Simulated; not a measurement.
# V3Pt: a listed cell, distorted in several ways

How do energy, forces, pressure and gap of V3Pt change under swapped elements, distortions that keep the symmetry? Each case is one self-consistent run.

Program: an electronic-structure code. Level of theory: DFT PBEsol, scalar-relativistic, plane waves, PAW. These are calculated values, not measurements.

## Step 1: The structure to begin with

Symmetry: Pm-3m, No. 221, cubic system. Conventional cell: a = 3.918 Å, b = 3.918 Å, c = 3.918 Å, α = 90.00°, β = 90.00°, γ = 90.00°. Around V (site symmetry 4/mmm) lie 8 V at 2.77 Å and 4 Pt at 2.77 Å. Around Pt (site symmetry m-3m) lie 12 V at 2.77 Å.

Structure file:

```cif
data_structure
_symmetry_space_group_name_H-M 'Pm-3m'
_symmetry_Int_Tables_number 221
_cell_length_a 3.9180
_cell_length_b 3.9180
_cell_length_c 3.9180
_cell_angle_alpha 90.000
_cell_angle_beta 90.000
_cell_angle_gamma 90.000
_cell_volume 60.14
loop_
_atom_site_label
_atom_site_type_symbol
_atom_site_symmetry_multiplicity
_atom_site_Wyckoff_symbol
_atom_site_fract_x
_atom_site_fract_y
_atom_site_fract_z
_atom_site_occupancy
V1 V 3 c 0.00000 0.50000 0.50000 1
Pt1 Pt 1 a 0.00000 0.00000 0.00000 1
```

The structure comes from the Crystallography Open Database.

## Step 2: One element swapped, cell strained: Pt → Au, first probe

Against the listed cell: Au takes all sites of Pt, and lengths are scaled by 1.000 as a first guess of the size; strain xx, yy, zz, yz, xz, xy = +2.9, +2.9, +2.9, +0.0, +0.0, +0.0 %.

input.yaml reads:

```yaml
crystal:
  lattice:
    - [4.0310343, 0.0, 0.0]
    - [0.0, 4.0310343, 0.0]
    - [0.0, 0.0, 4.0310343]
  atoms:
    - { symbol: V, position: [0.0, 0.5, 0.5], spin: 2.0 }
    - { symbol: V, position: [0.5, 0.0, 0.5], spin: 2.0 }
    - { symbol: V, position: [0.5, 0.5, 0.0], spin: 2.0 }
    - { symbol: Au, position: [0.0, 0.0, 0.0] }
basis:
  ecutwfc: 420
kpoints:
  mp_grid: { grid: [4, 4, 4] }
hamiltonian:
  xc: pbesol
scf:
  occupations: { method: gaussian, width: 0.1 }
  lower_state_search: "off"
output:
  forces: true
  stress: true
  eigenvalues: true
  populations: true
magnetization:
  spin_polarized: true
```

The log of the run, shortened:

```text
[...]
SCF converged after 15 iterations
Magnetization: 1.5440 μB (29.7720 up, 28.2280 down)
Absolute magnetization: 1.5560 μB (∫|ρ↑−ρ↓|, with the PAW one-centre terms)
Spin contamination: 0.0113 ħ² per cell (⟨S²⟩ above its minimum at these occupations)
Per-site moments (μB) at R_I (Å): [(0.44952223910345335, 1.1757783215992967), (0.4495222391034534, 1.1757783215992967), (0.44952223910345374, 1.1757783215992967), (0.030095402234242483, 1.1757783215992967)]
Free energy (F): -21662.073857 eV
[...]
E sigma→0 (E₀):  -21662.062597 eV
Entropy (-TS):   -0.022520 eV (-5.630 meV/atom)
Fermi energy:    15.295382 eV
[...]
--- Forces (eV/Å), atoms counted from 1 ---
  atom   1  V      0.00000000     0.00000000     0.00000000
  atom   2  V     -0.00000000    -0.00000000     0.00000000
  atom   3  V      0.00000000    -0.00000000    -0.00000000
  atom   4  Au    -0.00000000     0.00000000    -0.00000000
[...]
--- Stress (GPa, compression-positive) ---
      -22.430302       0.000000      -0.000000
       -0.000000     -22.430302       0.000000
        0.000000       0.000000     -22.430302
  P = ⅓ Tr σ = -22.4303 GPa (-224.303 kbar)
--- Band table (eV; the first three rows and the last of 20) ---
[...]
--- Löwdin populations: 4 sites ---
  site symbol       q [e]    m [muB]
     0      V     12.8376     0.5036
     1      V     12.8376     0.5036
     2      V     12.8376     0.5036
     3     Au     18.6524     0.0168
  spilling = 0.014391 (of n_electrons = 58.000000)
```

Run time: 6.1 s. Hardware: 1 thread of an Arm CPU, shared host; peak memory 0.34 GiB.

By site:

```csv
atom,moment in the atom's sphere (μB),Löwdin electrons
V1,0.45,12.84
V2,0.45,12.84
V3,0.45,12.84
Au4,0.03,18.65
```

The Löwdin counts miss 0.84 of the 58 electrons, which the atomic orbitals do not span, so they are no charges.

## Step 3: Substitution of an element, cell strained: Pt → Au

input.yaml reads:

```yaml
crystal:
  lattice:
    - [4.0310343, 0.0, 0.0]
    - [0.0, 4.0310343, 0.0]
    - [0.0, 0.0, 4.0310343]
  atoms:
    - { symbol: V, position: [0.0, 0.5, 0.5], spin: 0.49 }
    - { symbol: V, position: [0.5, 0.0, 0.5], spin: 0.49 }
    - { symbol: V, position: [0.5, 0.5, 0.0], spin: 0.49 }
    - { symbol: Au, position: [0.0, 0.0, 0.0] }
basis:
  ecutwfc: 420
kpoints:
  mp_grid: { grid: [10, 10, 10] }
hamiltonian:
  xc: pbesol
scf:
  occupations: { method: gaussian, width: 0.1 }
output:
  forces: true
  stress: true
  eigenvalues: true
  populations: true
magnetization:
  spin_polarized: true
```

The log of the run, shortened:

```text
Warning: RAYON_NUM_THREADS=1 ignored (pool sized by the plan → 1); use --threads N
[...]
Pseudopotentials: kind: paw
Pseudopotential: V, paw, valence charge 13, recommended cutoff 420 eV (normal), V.paw
Pseudopotential: Au, paw, valence charge 19, recommended cutoff 420 eV (normal), Au.paw
Functional definition: PBEsol
[...]
Crystal: 4 atoms, lattice volume = 65.501 Å³
Basis set: ecut = 420 eV, 1309 PW (Γ), exchange–correlation on 54×54×54 points (8 copies of the dense FFT grid, shifted against one another)
Bands: 36, of which v1, the nominal top of the filled ones, is band 29 counted from 1 (28 counted from 0)
Symmetry: 48 space group operations
Space group: Pm-3m (ITA 221), of the structure as read, at distance tolerance 4.0e-5 Å
Magnetic group: BNS 221.92 (UNI 1594), of the structure as read, at distance tolerance 4.0e-5 Å
k-points: 56 of 1000
[...]
Starting moments: Σ|m| = 1.47 μB on 3 of 4 sites
[...]
Free energy (F): -21662.066183 eV
[...]
E sigma→0 (E₀):  -21662.050571 eV
Entropy (-TS):   -0.031223 eV (-7.806 meV/atom)
Fermi energy:    15.347015 eV
[...]
--- Forces (eV/Å), atoms counted from 1 ---
  atom   1  V      0.00000000     0.00000000     0.00000000
  atom   2  V      0.00000000    -0.00000000     0.00000000
  atom   3  V      0.00000000     0.00000000    -0.00000000
  atom   4  Au     0.00000000     0.00000000     0.00000000
[...]
--- Stress (GPa, compression-positive) ---
      -22.596540       0.000000       0.000000
        0.000000     -22.596540       0.000000
        0.000000       0.000000     -22.596540
  P = ⅓ Tr σ = -22.5965 GPa (-225.965 kbar)
--- Band table (eV; the first three rows and the last of 112) ---
[...]
--- Löwdin populations: 4 sites ---
  site symbol       q [e]    m [muB]
     0      V     12.8360     0.4999
     1      V     12.8360     0.4999
     2      V     12.8360     0.4999
     3     Au     18.6494     0.0181
  spilling = 0.014525 (of n_electrons = 58.000000)
```

Run time: 28 s. Hardware: 1 thread of an Arm CPU, shared host; peak memory 0.51 GiB.

Site by site:

```csv
atom,moment in the atom's sphere (μB),Löwdin electrons
V1,0.45,12.84
V2,0.45,12.84
V3,0.45,12.84
Au4,0.03,18.65
```

The Löwdin counts miss 0.84 of the 58 electrons, which the atomic orbitals do not span, so they are no charges.

## Step 4: One element swapped, cell strained: Pt → Hf, first probe

The change: Hf takes all sites of Pt, and lengths are scaled by 1.039 as a first guess of the size; strain xx, yy, zz, yz, xz, xy = -2.1, -2.1, -2.1, +0.0, +0.0, +0.0 %.

input.yaml reads:

```yaml
crystal:
  lattice:
    - [3.9857578262, 0.0, 0.0]
    - [0.0, 3.9857578262, 0.0]
    - [0.0, 0.0, 3.9857578262]
  atoms:
    - { symbol: V, position: [0.0, 0.5, 0.5], spin: 2.0 }
    - { symbol: V, position: [0.5, 0.0, 0.5], spin: 2.0 }
    - { symbol: V, position: [0.5, 0.5, 0.0], spin: 2.0 }
    - { symbol: Hf, position: [0.0, 0.0, 0.0] }
basis:
  ecutwfc: 420
kpoints:
  mp_grid: { grid: [4, 4, 4] }
hamiltonian:
  xc: pbesol
scf:
  occupations: { method: gaussian, width: 0.1 }
  lower_state_search: "off"
output:
  forces: true
  stress: true
  eigenvalues: true
  populations: true
magnetization:
  spin_polarized: true
```

The log of the run, shortened:

```text
[...]
SCF converged after 21 iterations
Magnetization: 1.0713 μB (33.0357 up, 31.9643 down)
Absolute magnetization: 1.0768 μB (∫|ρ↑−ρ↓|, with the PAW one-centre terms)
Spin contamination: 0.0048 ħ² per cell (⟨S²⟩ above its minimum at these occupations)
Per-site moments (μB) at R_I (Å): [(0.2937978433453053, 1.162572009667766), (0.2937978433453057, 1.162572009667766), (0.2937978433453057, 1.162572009667766), (0.015423313371766528, 1.162572009667766)]
Free energy (F): -24252.339454 eV
[...]
E sigma→0 (E₀):  -24252.318303 eV
Entropy (-TS):   -0.042302 eV (-10.575 meV/atom)
Fermi energy:    17.521442 eV
[...]
--- Forces (eV/Å), atoms counted from 1 ---
  atom   1  V      0.00000000     0.00000000     0.00000000
  atom   2  V     -0.00000000    -0.00000000     0.00000000
  atom   3  V      0.00000000     0.00000000    -0.00000000
  atom   4  Hf    -0.00000000     0.00000000    -0.00000000
[...]
--- Stress (GPa, compression-positive) ---
       -3.743806       0.000000       0.000000
       -0.000000      -3.743806       0.000000
        0.000000       0.000000      -3.743806
  P = ⅓ Tr σ = -3.7438 GPa (-37.438 kbar)
--- Band table (eV; the first three rows and the last of 20) ---
[...]
--- Löwdin populations: 4 sites ---
  site symbol       q [e]    m [muB]
     0      V     12.7272     0.3415
     1      V     12.7272     0.3415
     2      V     12.7272     0.3415
     3     Hf     26.3006     0.0139
  spilling = 0.007968 (of n_electrons = 65.000000)
```

Wall time 7.7 s (1 thread of an Arm CPU, shared host); peak memory 0.35 GiB.

Site by site:

```
atom  moment in the atom's sphere (μB)  Löwdin electrons
  V1                              0.29             12.73
  V2                              0.29             12.73
  V3                              0.29             12.73
 Hf4                              0.02             26.30
```

The Löwdin counts miss 0.52 of the 65 electrons, which the atomic orbitals do not span, so they are no charges.

## Step 5: One element swapped, cell strained: Pt → Hf

input.yaml reads:

```yaml
crystal:
  lattice:
    - [3.9857578262, 0.0, 0.0]
    - [0.0, 3.9857578262, 0.0]
    - [0.0, 0.0, 3.9857578262]
  atoms:
    - { symbol: V, position: [0.0, 0.5, 0.5], spin: 0.32 }
    - { symbol: V, position: [0.5, 0.0, 0.5], spin: 0.32 }
    - { symbol: V, position: [0.5, 0.5, 0.0], spin: 0.32 }
    - { symbol: Hf, position: [0.0, 0.0, 0.0] }
basis:
  ecutwfc: 420
kpoints:
  mp_grid: { grid: [10, 10, 10] }
hamiltonian:
  xc: pbesol
scf:
  occupations: { method: gaussian, width: 0.1 }
output:
  forces: true
  stress: true
  eigenvalues: true
  populations: true
magnetization:
  spin_polarized: true
```

The log of the run, shortened:

```text
Warning: RAYON_NUM_THREADS=1 ignored (pool sized by the plan → 1); use --threads N
[...]
[... 2 set-up lines as earlier in the session ...]
Pseudopotential: Hf, paw, valence charge 26, recommended cutoff 420 eV (normal), Hf.paw
[... 1 set-up line as earlier in the session ...]
[...]
Crystal: 4 atoms, lattice volume = 63.319 Å³
Basis set: ecut = 420 eV, 1237 PW (Γ), exchange–correlation on 54×54×54 points (8 copies of the dense FFT grid, shifted against one another)
Bands: 40, of which v1, the nominal top of the filled ones, is band 33 counted from 1 (32 counted from 0)
[... 2 set-up lines as earlier in the session ...]
Magnetic group: BNS 221.92 (UNI 1594), of the structure as read, at distance tolerance 4.0e-5 Å
k-points: 56 of 1000
[...]
Starting moments: Σ|m| = 0.96 μB on 3 of 4 sites
[...]
WARN: the starting moments were not kept: the SCF closed with an absolute magnetisation of 8.6e-6 μB, where they sum to 0.96 μB in size (3 sites). That is at most 0.1 of that sum. Measured as dr2_m measures the in/out step, that magnetisation stands 6.7e-12 eV from none, at or under the [...]
Per-site moments (μB) at R_I (Å): [(1.7154934870737047e-6, 1.162572009667766), (1.7154934873420572e-6, 1.162572009667766), (1.7154934871993375e-6, 1.162572009667766), (1.299865434027189e-6, 1.162572009667766)]
Free energy (F): -24252.426823 eV
[...]
E sigma→0 (E₀):  -24252.407583 eV
Entropy (-TS):   -0.038480 eV (-9.620 meV/atom)
Fermi energy:    17.466238 eV
[...]
--- Forces (eV/Å), atoms counted from 1 ---
  atom   1  V      0.00000000     0.00000000     0.00000000
  atom   2  V      0.00000000    -0.00000000    -0.00000000
  atom   3  V      0.00000000     0.00000000     0.00000000
  atom   4  Hf    -0.00000000     0.00000000    -0.00000000
[...]
--- Stress (GPa, compression-positive) ---
       -4.120202      -0.000000       0.000000
       -0.000000      -4.120202       0.000000
        0.000000       0.000000      -4.120202
  P = ⅓ Tr σ = -4.1202 GPa (-41.202 kbar)
--- Band table (eV; the first three rows and the last of 112) ---
[...]
--- Löwdin populations: 4 sites ---
  site symbol       q [e]    m [muB]
     0      V     12.7296     0.0000
     1      V     12.7296     0.0000
     2      V     12.7296     0.0000
     3     Hf     26.3058     0.0000
  spilling = 0.007773 (of n_electrons = 65.000000)
```

Wall time 31 s (1 thread of an Arm CPU, shared host); peak memory 0.53 GiB.

By site:

```csv
atom,Löwdin electrons
V1,12.73
V2,12.73
V3,12.73
Hf4,26.31
```

The Löwdin counts miss 0.51 of the 65 electrons, which the atomic orbitals do not span, so they are no charges.

## Step 6: A distortion that keeps the symmetry

What differs from the listed cell: strain xx, yy, zz, yz, xz, xy = +1.8, +1.8, +1.8, +0.0, +0.0, +0.0 %.

input.yaml reads:

```yaml
crystal:
  lattice:
    - [3.98899416, 0.0, 0.0]
    - [0.0, 3.98899416, 0.0]
    - [0.0, 0.0, 3.98899416]
  atoms:
    - { symbol: V, position: [0.0, 0.5, 0.5] }
    - { symbol: V, position: [0.5, 0.0, 0.5] }
    - { symbol: V, position: [0.5, 0.5, 0.0] }
    - { symbol: Pt, position: [0.0, 0.0, 0.0] }
basis:
  ecutwfc: 420
kpoints:
  mp_grid: { grid: [12, 12, 12] }
hamiltonian:
  xc: pbesol
scf:
  occupations: { method: gaussian, width: 0.1 }
output:
  forces: true
  stress: true
  eigenvalues: true
```

The log of the run, shortened:

```text
Warning: RAYON_NUM_THREADS=1 ignored (pool sized by the plan → 1); use --threads N
[...]
[... 2 set-up lines as earlier in the session ...]
Pseudopotential: Pt, paw, valence charge 18, recommended cutoff 420 eV (normal), Pt.paw
[... 1 set-up line as earlier in the session ...]
[...]
Crystal: 4 atoms, lattice volume = 63.473 Å³
Basis set: ecut = 420 eV, 1237 PW (Γ), exchange–correlation on 54×54×54 points (8 copies of the dense FFT grid, shifted against one another)
Bands: 35, of which v1, the nominal top of the filled ones, is band 29 counted from 1 (28 counted from 0)
[... 2 set-up lines as earlier in the session ...]
k-points: 84 of 1728
[...]
SCF iter   1: F=—  HF=-21039.832322 eV  |F-HF|=—  |Δ(HF+E_count)|=         —  Δρ=9.36e-3  dr2=4.51e-2  ethr=1.77e-3  ⟨swp⟩=3.7  Hψ=9042  notcnv=0
[...]
SCF iter   7: F=-21039.820411 eV  HF=-21039.820411 eV  |F-HF|=4.87e-10  |Δ(HF+E_count)|=   2.25e-8  Δρ=4.12e-6  dr2=6.74e-9  ethr=1.75e-10  ⟨swp⟩=6.2  Hψ=10087  notcnv=0
[...]
SCF converged after 7 iterations
Free energy (F): -21039.820411 eV
[...]
E sigma→0 (E₀):  -21039.800186 eV
Entropy (-TS):   -0.040449 eV (-10.112 meV/atom)
Fermi energy:    15.775464 eV
[...]
--- Forces (eV/Å), atoms counted from 1 ---
  atom   1  V      0.00000000     0.00000000    -0.00000000
  atom   2  V      0.00000000    -0.00000000    -0.00000000
  atom   3  V      0.00000000    -0.00000000     0.00000000
  atom   4  Pt     0.00000000     0.00000000     0.00000000
[...]
--- Stress (GPa, compression-positive) ---
      -25.815484       0.000000       0.000000
       -0.000000     -25.815484       0.000000
        0.000000       0.000000     -25.815484
  P = ⅓ Tr σ = -25.8155 GPa (-258.155 kbar)
--- Band table (eV; the first three rows and the last of 84) ---
[...]
```

It took 8.4 s on 1 thread of an Arm CPU, shared host; peak memory 0.41 GiB.

## Step 7: Results

| step | case | energy (meV/atom) | pressure (GPa) | largest force (eV/Å) | gap on the mesh (eV) |
| --- | --- | --- | --- | --- | --- |
|  | listed cell, run earlier | 0 | -19.2 | 0.00 | 0.00 |
| 3 | substitution of an element, cell strained: Pt → Au | n/a | -22.6 | 0.00 | 0.00 |
| 5 | one element swapped, cell strained: Pt → Hf | n/a | -4.1 | 0.00 | 0.00 |
| 6 | a distortion that keeps the symmetry | +118.2 | -25.8 | 0.00 | 0.00 |

Energies are counted from the listed cell, with the smearing taken to zero. Other atoms or functionals have another zero of energy (n/a). A gap of 0.00 means none on the mesh at this level.

In words: The listed cell carries -19.2 GPa and forces up to 0.00 eV/Å at this level, so it is not this functional's equilibrium. No comparable point lies below the listed cell. Spin-orbit coupling is left out for Au, Hf, Pt.
